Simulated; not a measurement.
# LaBe13: lattice vibrations and screening, part 4 of 4

Aim: for LaBe13, find the equilibrium cell, tighten the relaxation for response calculations, compute the phonons at Γ and, if it has a gap, its response to an electric field and read the electric field gradients at the nuclei.

DFT PBEsol, scalar-relativistic, plane waves, PAW. Earlier steps stand in the parts before.

## Step 5: Linear response at Γ

File input.yaml:

```yaml
crystal:
  lattice:
    - [0.0, 5.1703687207, 5.1703687207]
    - [5.1703687207, 0.0, 5.1703687207]
    - [5.1703687207, 5.1703687207, 0.0]
  atoms:
    - { symbol: La, position: [0.25, 0.25, 0.25] }
    - { symbol: La, position: [0.75, 0.75, 0.75] }
    - { symbol: Be, position: [0.5, 0.5, 0.5] }
    - { symbol: Be, position: [0.0, 0.0, 0.0] }
    - { symbol: Be, position: [0.7873256182, 0.5633619894, 0.2126743818] }
    - { symbol: Be, position: [0.2126743818, 0.4366380106, 0.7873256182] }
    - { symbol: Be, position: [0.5633619894, 0.7873256182, 0.4366380106] }
    - { symbol: Be, position: [0.4366380106, 0.2126743818, 0.5633619894] }
    - { symbol: Be, position: [0.2873256182, 0.9366380106, 0.7126743818] }
    - { symbol: Be, position: [0.7126743818, 0.0633619894, 0.2873256182] }
    - { symbol: Be, position: [0.9366380106, 0.2873256182, 0.0633619894] }
    - { symbol: Be, position: [0.0633619894, 0.7126743818, 0.9366380106] }
    - { symbol: Be, position: [0.2126743818, 0.7873256182, 0.5633619894] }
    - { symbol: Be, position: [0.7873256182, 0.2126743818, 0.4366380106] }
    - { symbol: Be, position: [0.4366380106, 0.5633619894, 0.7873256182] }
    - { symbol: Be, position: [0.5633619894, 0.4366380106, 0.2126743818] }
    - { symbol: Be, position: [0.7126743818, 0.2873256182, 0.9366380106] }
    - { symbol: Be, position: [0.2873256182, 0.7126743818, 0.0633619894] }
    - { symbol: Be, position: [0.0633619894, 0.9366380106, 0.2873256182] }
    - { symbol: Be, position: [0.9366380106, 0.0633619894, 0.7126743818] }
    - { symbol: Be, position: [0.5633619894, 0.2126743818, 0.7873256182] }
    - { symbol: Be, position: [0.4366380106, 0.7873256182, 0.2126743818] }
    - { symbol: Be, position: [0.7873256182, 0.4366380106, 0.5633619894] }
    - { symbol: Be, position: [0.2126743818, 0.5633619894, 0.4366380106] }
    - { symbol: Be, position: [0.9366380106, 0.7126743818, 0.2873256182] }
    - { symbol: Be, position: [0.0633619894, 0.2873256182, 0.7126743818] }
    - { symbol: Be, position: [0.2873256182, 0.0633619894, 0.9366380106] }
    - { symbol: Be, position: [0.7126743818, 0.9366380106, 0.0633619894] }
basis:
  ecutwfc: 420
kpoints:
  mp_grid: { grid: [6, 6, 6] }
hamiltonian:
  xc: pbesol
scf:
  occupations: { method: fermi_dirac, width: 0.15 }
output:
  eigenvalues: true
phonons:
  method: dfpt
  eigenvectors: true
```

Command:

```console
$ dft run input.yaml --threads 8 --pin off --max-ram 22528MiB --backend cpu --events-out ev --progress --plain --runs-dir out
```

What it wrote, shortened:

```text
Warning: RAYON_NUM_THREADS=8 ignored (pool sized by the plan → 8); use --threads N
band count auto-derived: 66 (N_el = 74.0; filled up to band 37; 65 by the electrons, moments and atoms)
[...]
Pseudopotentials: kind: paw
Pseudopotential: La, paw, valence charge 11, recommended cutoff 420 eV (normal), La.paw
Pseudopotential: Be, paw, valence charge 2, recommended cutoff 420 eV (normal), Be.paw
Functional definition: PBEsol
[...]
  ASR residual: 1.005e-4 → 0.000e0 eV/Å²; symmetrization residual: 4.473e-6 eV/Å²
  ASR residual per site (eV/Å²): 1.01e-4 1.01e-4 8.32e-6 8.32e-6 1.54e-5 1.54e-5 1.54e-5 1.54e-5 1.54e-5 1.54e-5 1.54e-5 1.54e-5 1.54e-5 1.54e-5 1.54e-5 1.54e-5 1.54e-5 1.54e-5 1.54e-5 1.54e-5 1.54e-5 1.54e-5 1.54e-5 1.54e-5 1.54e-5 1.54e-5 1.54e-5 1.54e-5
[...]
  non-analytic LO–TO correction: not included (Born effective charges unavailable; polar crystals: no LO–TO splitting at Γ)
```

It took 7.1 min on 8 threads of Intel Xeon at 2.50GHz (Skylake/Cascade Lake), shared host; peak memory 7.7 GiB.

The optical modes at Γ, the three translations left out (i: imaginary):

```tsv
cm⁻¹	meV	modes
135	16.8	3
221	27.4	3
318	39.5	3
372	46.1	2
379	47.0	3
385	47.7	1
393	48.8	2
410	50.8	3
426	52.8	3
430	53.3	3
430	53.4	3
436	54.1	2
472	58.5	3
474	58.7	3
484	60.0	2
484	60.0	3
488	60.5	1
507	62.9	3
507	62.9	3
507	62.9	3
510	63.2	1
519	64.4	2
524	65.0	1
534	66.2	3
536	66.5	1
551	68.3	3
568	70.4	3
582	72.1	3
584	72.4	3
599	74.2	1
610	75.6	2
669	82.9	3
675	83.7	3
```

Displacements in the lowest optical mode (135 cm⁻¹), eigenvector over the root of the mass, scaled so that the longest move is 1. It is one member of a degenerate level, so its direction within the level is arbitrary.

```tsv
atom	x	y	z
La1	0.00	-0.38	-0.92
La2	0.00	0.38	0.92
Be3	0.00	0.00	0.00
Be4	0.00	0.00	0.00
Be5	0.07	-0.04	-0.01
Be6	-0.07	0.04	0.01
Be7	0.07	0.04	0.01
Be8	-0.07	-0.04	-0.01
Be9	-0.01	0.16	0.07
Be10	0.01	-0.16	-0.07
Be11	-0.01	-0.16	-0.07
Be12	0.01	0.16	0.07
Be13	-0.03	0.17	0.07
Be14	0.03	-0.17	-0.07
Be15	0.03	0.17	0.07
Be16	-0.03	-0.17	-0.07
Be17	0.17	-0.03	-0.02
Be18	-0.17	0.03	0.02
Be19	-0.17	-0.03	-0.02
Be20	0.17	0.03	0.02
Be21	0.14	0.00	0.00
Be22	-0.14	0.00	0.00
Be23	0.18	0.00	0.00
Be24	-0.18	0.00	0.00
Be25	0.02	0.00	0.00
Be26	-0.02	0.00	0.00
Be27	-0.11	0.00	0.00
Be28	0.11	0.00	0.00
```

Displacements in the highest mode (675 cm⁻¹), eigenvector over the root of the mass, scaled so that the longest move is 1. It is one member of a degenerate level, so its direction within the level is arbitrary.

```tsv
atom	x	y	z
La1	0.00	0.00	0.00
La2	0.00	0.00	0.00
Be3	0.00	-0.74	-0.67
Be4	0.00	-0.74	-0.67
Be5	-0.14	-0.08	0.22
Be6	-0.14	-0.08	0.22
Be7	0.14	-0.08	0.22
Be8	0.14	-0.08	0.22
Be9	-0.12	-0.08	0.00
Be10	-0.12	-0.08	0.00
Be11	0.12	-0.08	0.00
Be12	0.12	-0.08	0.00
Be13	-0.13	0.00	-0.07
Be14	-0.13	0.00	-0.07
Be15	0.13	0.00	-0.07
Be16	0.13	0.00	-0.07
Be17	-0.16	0.25	-0.07
Be18	-0.16	0.25	-0.07
Be19	0.16	0.25	-0.07
Be20	0.16	0.25	-0.07
Be21	0.00	0.13	-0.15
Be22	0.00	0.13	-0.15
Be23	0.00	0.37	0.16
Be24	0.00	0.37	0.16
Be25	0.00	-0.14	0.09
Be26	0.00	-0.14	0.09
Be27	0.00	0.14	0.36
Be28	0.00	0.14	0.36
```

## Step 6: Field gradients

input.yaml, as its differences from that of step 5:

```diff
@@ -43,5 +43,11 @@
 output:
+  forces: true
+  stress: true
   eigenvalues: true
-phonons:
-  method: dfpt
-  eigenvectors: true
+  efg: {}
+checkpoint:
+  read: start.run
+  write: ck
+  compress: false
+  write_wavefunctions: false
+  write_every: 100000
```

Command:

```console
$ dft run input.yaml --threads 8 --pin off --max-ram 22528MiB --backend cpu --events-out ev --progress --plain --runs-dir out
```

What it wrote:

```text
Warning: RAYON_NUM_THREADS=8 ignored (pool sized by the plan → 8); use --threads N
band count auto-derived: 66 (N_el = 74.0; filled up to band 37; 65 by the electrons, moments and atoms)
La: output.efg is read without spin–orbit coupling, which moves field gradients at and beside such atoms by some per cent and up to a factor of two; PAW files take it under magnetization.noncollinear and magnetization.spin_orbit
[... 7 set-up lines as earlier in the session ...]
Crystal: 28 atoms, lattice volume = 276.436 Å³
Basis set: ecut = 420 eV, 5329 PW (Γ), exchange–correlation on 100×100×100 points (8 copies of the dense FFT grid, shifted against one another)
Bands: 66, of which v1, the nominal top of the filled ones, is band 37 counted from 1 (36 counted from 0)
[... 2 set-up lines as earlier in the session ...]
k-points: 16 of 216
[... 7 set-up lines as earlier in the session ...]
Initial density: read from a saved state, or passed on in memory by an earlier SCF of this step, an earlier step, the calling program or the single point that the run made first
[... 2 set-up lines as earlier in the session ...]
iter 1 solved again at ethr=7.42e-10 eV; its pass at ethr=3.10e-3 eV (dr2=5.49e-7 eV) is discarded
SCF iter   1: F=—  HF=-14675.608351 eV  |F-HF|=—  |Δ(HF+E_count)|=         —  Δρ=2.14e-8  dr2=6.04e-13  ethr=7.42e-10  ⟨swp⟩=4.5  Hψ=10802  notcnv=0
eigensolver tolerance schedule: the retry pair's looser diagonalisation over-reported the residual by 909129.21 of it (diagonalisation noise at 0.28 of the residual, at the tolerance the schedule requests for it); recorded, not acted on — ethr = c·dr2/N_el stays at c = 1.0e-1
preconditioner: auto → Kerker (q_TF=auto, 2.190 Å⁻¹)  [metal: Δε(μ)=0.082 eV  Ē_g=8.798 eV  σ=0.150 eV  W_gap=0.13  n_scr=58 (ndim 8)  ℏωp=18.7 eV  f_vac=0.000  D(μ)=5.49/eV (n_scr^D=26)]
SCF iter   2: F=-14675.608351 eV  HF=-14675.608351 eV  |F-HF|=0.00e0  |Δ(HF+E_count)|=   1.77e-7  Δρ=1.17e-8  dr2=2.84e-13  ethr=1.00e-12  ⟨swp⟩=8.1  Hψ=4154  notcnv=0
SCF 1 converged in 2 iterations: F = -14675.608351 eV  dr2 = 2.84e-13
SCF converged after 2 iterations
Free energy (F): -14675.608351 eV
Harris-Foulkes:  -14675.608351 eV  (|F-HF|=0.00e0)
Internal energy: -14675.212850 eV  (E = F + TS)
E sigma→0 (E₀):  -14675.410600 eV
Entropy (-TS):   -0.395501 eV (-14.125 meV/atom)
Fermi energy:    8.254819 eV
--- Per-component energies (eV) ---
  E_band       = 76.641950
  E_kinetic    = 924.042878
  E_local      = -659.854785  (includes V_loc(G=0)·N_el)
  E_nonlocal   = 309.666077
  E_hartree    = 251.620483
  E_xc         = -787.509724
  E_vxc        = -836.021428  (∫ρ·V_xc dr)
  E_paw        = -12144.678985  (= ΣΔE_a)
  E_vpaw       = -164.431743  (= ΣTr[D̂ρ^β])
  E_aug_tail   = -0.000018  (compensation charges beyond the density's cutoff)
  E_ewald      = -2569.085609
  E_core_change = 0.586833  (= ΣΔE_core)
  E_smearing   = -0.395501  (= −TS)
  E_closure    = 0.000000  (closes the sum)
  Σ components = -14675.608351   (vs F -14675.608351, Δ=0.00e0)
--- Forces (eV/Å), atoms counted from 1 ---
  atom   1  La     0.00000000     0.00000000    -0.00000000
  atom   2  La    -0.00000000     0.00000000     0.00000000
  atom   3  Be    -0.00000000     0.00000000    -0.00000000
  atom   4  Be    -0.00000000     0.00000000    -0.00000000
  atom   5  Be     0.00011531     0.00000000    -0.00053817
  atom   6  Be    -0.00011531    -0.00000000     0.00053817
  atom   7  Be    -0.00011531     0.00000000    -0.00053817
  atom   8  Be     0.00011531    -0.00000000     0.00053817
  atom   9  Be     0.00053817     0.00000000    -0.00011531
  atom  10  Be    -0.00053817    -0.00000000     0.00011531
  atom  11  Be    -0.00053817    -0.00000000    -0.00011531
  atom  12  Be     0.00053817     0.00000000     0.00011531
  atom  13  Be    -0.00053817     0.00011531     0.00000000
  atom  14  Be     0.00053817    -0.00011531     0.00000000
  atom  15  Be    -0.00053817    -0.00011531    -0.00000000
  atom  16  Be     0.00053817     0.00011531     0.00000000
  atom  17  Be    -0.00011531     0.00053817     0.00000000
  atom  18  Be     0.00011531    -0.00053817     0.00000000
  atom  19  Be    -0.00011531    -0.00053817     0.00000000
  atom  20  Be     0.00011531     0.00053817    -0.00000000
  atom  21  Be     0.00000000    -0.00053817     0.00011531
  atom  22  Be    -0.00000000     0.00053817    -0.00011531
  atom  23  Be     0.00000000    -0.00053817    -0.00011531
  atom  24  Be    -0.00000000     0.00053817     0.00011531
  atom  25  Be     0.00000000    -0.00011531     0.00053817
  atom  26  Be     0.00000000     0.00011531    -0.00053817
  atom  27  Be     0.00000000    -0.00011531    -0.00053817
  atom  28  Be     0.00000000     0.00011531     0.00053817
  max |Σ_I F_I| component: 1.38e-17 eV/Å
--- Stress (GPa, compression-positive) ---
        0.003399       0.000000       0.000000
        0.000000       0.003399      -0.000000
        0.000000       0.000000       0.003399
  P = ⅓ Tr σ = 0.0034 GPa (0.034 kbar)
--- PAW observables at the nuclei: V_zz in 10²¹ V/m², potentials from the cell's mean, atoms counted from 1 ---
  atom   1  La V_zz =    -0.000000   η = 0.0000   by run symmetry: forbidden
            electrostatic potential = -9873.117073 V   contact ρ = none
  atom   2  La V_zz =    -0.000000   η = 0.0000   by run symmetry: forbidden
            electrostatic potential = -9873.117073 V   contact ρ = none
  atom   3  Be V_zz =    -0.000000   η = 0.0000   by run symmetry: forbidden
            electrostatic potential = -244.737730 V   contact ρ = none
  atom   4  Be V_zz =    +0.000000   η = 0.0000   by run symmetry: forbidden
            electrostatic potential = -244.737730 V   contact ρ = none
  atom   5  Be V_zz =    +0.151824   η = 0.3845   by run symmetry: allowed
            electrostatic potential = -244.075839 V   contact ρ = none
  atom   6  Be V_zz =    +0.151824   η = 0.3845   by run symmetry: allowed
            electrostatic potential = -244.075839 V   contact ρ = none
  atom   7  Be V_zz =    +0.151824   η = 0.3845   by run symmetry: allowed
            electrostatic potential = -244.075839 V   contact ρ = none
  atom   8  Be V_zz =    +0.151824   η = 0.3845   by run symmetry: allowed
            electrostatic potential = -244.075839 V   contact ρ = none
  atom   9  Be V_zz =    +0.151824   η = 0.3845   by run symmetry: allowed
            electrostatic potential = -244.075839 V   contact ρ = none
  atom  10  Be V_zz =    +0.151824   η = 0.3845   by run symmetry: allowed
            electrostatic potential = -244.075839 V   contact ρ = none
  atom  11  Be V_zz =    +0.151824   η = 0.3845   by run symmetry: allowed
            electrostatic potential = -244.075839 V   contact ρ = none
  atom  12  Be V_zz =    +0.151824   η = 0.3845   by run symmetry: allowed
            electrostatic potential = -244.075839 V   contact ρ = none
  atom  13  Be V_zz =    +0.151824   η = 0.3845   by run symmetry: allowed
            electrostatic potential = -244.075839 V   contact ρ = none
  atom  14  Be V_zz =    +0.151824   η = 0.3845   by run symmetry: allowed
            electrostatic potential = -244.075839 V   contact ρ = none
  atom  15  Be V_zz =    +0.151824   η = 0.3845   by run symmetry: allowed
            electrostatic potential = -244.075839 V   contact ρ = none
  atom  16  Be V_zz =    +0.151824   η = 0.3845   by run symmetry: allowed
            electrostatic potential = -244.075839 V   contact ρ = none
  atom  17  Be V_zz =    +0.151824   η = 0.3845   by run symmetry: allowed
            electrostatic potential = -244.075839 V   contact ρ = none
  atom  18  Be V_zz =    +0.151824   η = 0.3845   by run symmetry: allowed
            electrostatic potential = -244.075839 V   contact ρ = none
  atom  19  Be V_zz =    +0.151824   η = 0.3845   by run symmetry: allowed
            electrostatic potential = -244.075839 V   contact ρ = none
  atom  20  Be V_zz =    +0.151824   η = 0.3845   by run symmetry: allowed
            electrostatic potential = -244.075839 V   contact ρ = none
  atom  21  Be V_zz =    +0.151824   η = 0.3845   by run symmetry: allowed
            electrostatic potential = -244.075839 V   contact ρ = none
  atom  22  Be V_zz =    +0.151824   η = 0.3845   by run symmetry: allowed
            electrostatic potential = -244.075839 V   contact ρ = none
  atom  23  Be V_zz =    +0.151824   η = 0.3845   by run symmetry: allowed
            electrostatic potential = -244.075839 V   contact ρ = none
  atom  24  Be V_zz =    +0.151824   η = 0.3845   by run symmetry: allowed
            electrostatic potential = -244.075839 V   contact ρ = none
  atom  25  Be V_zz =    +0.151824   η = 0.3845   by run symmetry: allowed
            electrostatic potential = -244.075839 V   contact ρ = none
  atom  26  Be V_zz =    +0.151824   η = 0.3845   by run symmetry: allowed
            electrostatic potential = -244.075839 V   contact ρ = none
  atom  27  Be V_zz =    +0.151824   η = 0.3845   by run symmetry: allowed
            electrostatic potential = -244.075839 V   contact ρ = none
  atom  28  Be V_zz =    +0.151824   η = 0.3845   by run symmetry: allowed
            electrostatic potential = -244.075839 V   contact ρ = none
--- Band table (eV; the first three rows and the last of 16) ---
  k-point 0: bands = ["-23.2519", "-23.2474", "-7.2837", "-7.2837", "-7.2837", "-7.2094", "-7.2094", "-7.2094", "-1.4254", "0.3707", "0.9720", "0.9720", "0.9720", "2.4064", "2.4064", "3.0339", "3.0339", "3.0339", "3.7759", "3.7759", "3.7759", "3.8036", "5.1376", "5.8871", "5.8871", "5.8871", "5.8943", "5.8943", "6.5840", "6.5840", "6.5840", "7.3780", "7.3780", "7.3780", "8.3308", "8.3308", "8.3308", "9.2429", "9.2429", "9.2429", "9.5859", "9.5859", "9.5859", "9.7240", "9.7240", "9.9073", "10.3935", "10.3935", "10.3935", "10.5864", "11.0650", "11.1867", "11.1867", "11.3353", "11.3353", "11.3353", "11.5282", "11.5282", "11.5282", "12.1032", "12.1032", "12.1032", "12.1096", "12.1096", "12.1096", "12.4309"]
  k-point 1: bands = ["-23.2516", "-23.2477", "-7.2801", "-7.2791", "-7.2791", "-7.2161", "-7.2148", "-7.2148", "-1.3290", "0.0816", "1.0329", "1.0329", "1.3207", "2.1393", "2.1393", "2.5849", "3.4224", "3.4224", "3.5007", "3.8228", "3.8228", "4.3087", "5.4681", "5.4681", "5.6209", "5.9482", "5.9482", "5.9751", "6.5376", "6.5376", "6.5862", "6.9248", "7.3014", "7.3014", "7.8878", "8.1973", "8.1973", "8.6952", "8.8698", "8.8698", "9.5931", "9.5931", "9.9396", "10.1858", "10.3713", "10.3713", "10.5154", "10.5907", "10.5907", "10.9308", "11.1266", "11.2955", "11.2955", "11.3117", "11.5396", "11.5396", "11.5851", "11.5851", "11.6090", "12.0922", "12.1516", "12.1516", "12.1776", "12.1776", "12.1782", "12.4919"]
  k-point 2: bands = ["-23.2508", "-23.2486", "-7.2695", "-7.2662", "-7.2662", "-7.2329", "-7.2291", "-7.2291", "-1.0648", "-0.3142", "1.2047", "1.2047", "1.6810", "1.7768", "1.7768", "2.0792", "3.5013", "3.9766", "3.9766", "4.1138", "4.1138", "4.8515", "4.8655", "4.8655", "5.5946", "5.8759", "5.8759", "6.2204", "6.2335", "6.2335", "6.5789", "6.8000", "6.9409", "6.9409", "7.4571", "7.9619", "8.1279", "8.1279", "8.4782", "8.4782", "10.1929", "10.2475", "10.2475", "10.3382", "10.7679", "10.7679", "10.8555", "10.9906", "10.9906", "11.1657", "11.2094", "11.2888", "11.2888", "11.3147", "11.6965", "11.6965", "11.8354", "12.0315", "12.1003", "12.1003", "12.2513", "12.2513", "12.3806", "12.5123", "12.5123", "12.5186"]
  k-point 15: bands = ["-23.2501", "-23.2493", "-7.3057", "-7.2990", "-7.2726", "-7.2257", "-7.2000", "-7.1964", "-0.5957", "-0.4598", "0.4273", "0.7885", "1.3423", "2.0450", "2.9180", "3.0804", "3.3069", "3.6273", "3.8070", "3.8260", "4.7007", "4.8439", "4.8923", "5.1310", "5.1778", "5.1813", "5.6976", "5.8490", "5.9451", "6.1299", "6.4250", "6.6034", "6.7151", "7.1036", "7.2298", "7.4130", "8.3406", "8.4421", "9.0870", "9.3266", "9.7527", "9.9094", "10.3790", "10.4381", "10.5668", "10.8159", "10.8436", "11.1019", "11.1869", "11.2091", "11.2728", "11.2837", "11.3991", "11.4109", "11.6650", "11.6671", "11.7787", "12.1163", "12.1180", "12.3365", "12.4320", "12.6528", "13.0118", "13.1796", "13.4476", "13.5553"]
```

Run time: 9.5 s. Hardware: 8 threads of Intel Xeon at 2.50GHz (Skylake/Cascade Lake), shared host; peak memory 1.5 GiB.

One row a distinct site:

```tsv
atom	V_zz (10²¹ V/m²)	η
La1	0.000	zero by symmetry
Be3	0.000	zero by symmetry
Be5	0.152	0.38
```

## Step 7: Results

This closing draws on all 4 parts. Changes of volume or cell count from the first structure of part 1.

```
                   quantity                                                                         value
relaxed cell (conventional)  a = 10.341 Å, b = 10.341 Å, c = 10.341 Å, α = 90.00°, β = 90.00°, γ = 90.00°
       space group (0.01 Å)                                                               Fm-3c (No. 226)
                     volume                                                                  9.87 Å³/atom
         optical modes at Γ                                                               135 to 675 cm⁻¹
      largest V_zz, in size                                                         0.15 ×10²¹ V/m² at Be
```

**Reading.** The cell shrank by 1.9 % in volume on relaxing. Measured lattice constant a of LaBe13: 10.491 Å (8 K; powder; “Low-Temperature X-ray Crystal Structure Analysis of the Cage-Structured Compounds MBe13 (M = La, Sm, and U)”, 2018, arxiv:1804.10311). This calculation gives 10.341 Å (-1.4 %). 2 values of this kind are on record (10.491 to 10.506 Å); this one was drawn at random among those near their median, those with a stated uncertainty first. That is the cell relaxed with PBEsol, without thermal expansion or zero-point motion. No zone-centre mode is imaginary. That tests stability at Γ alone. Be5 feels the strongest gradient, 0.15 ×10²¹ V/m². η reaches 0.38, at a site without such an axis as would force it to zero. Spin-orbit coupling is left out, which matters for gradients at heavy nuclei. Spin-orbit coupling is left out for La. For a metal these values are sensitive to the k mesh.
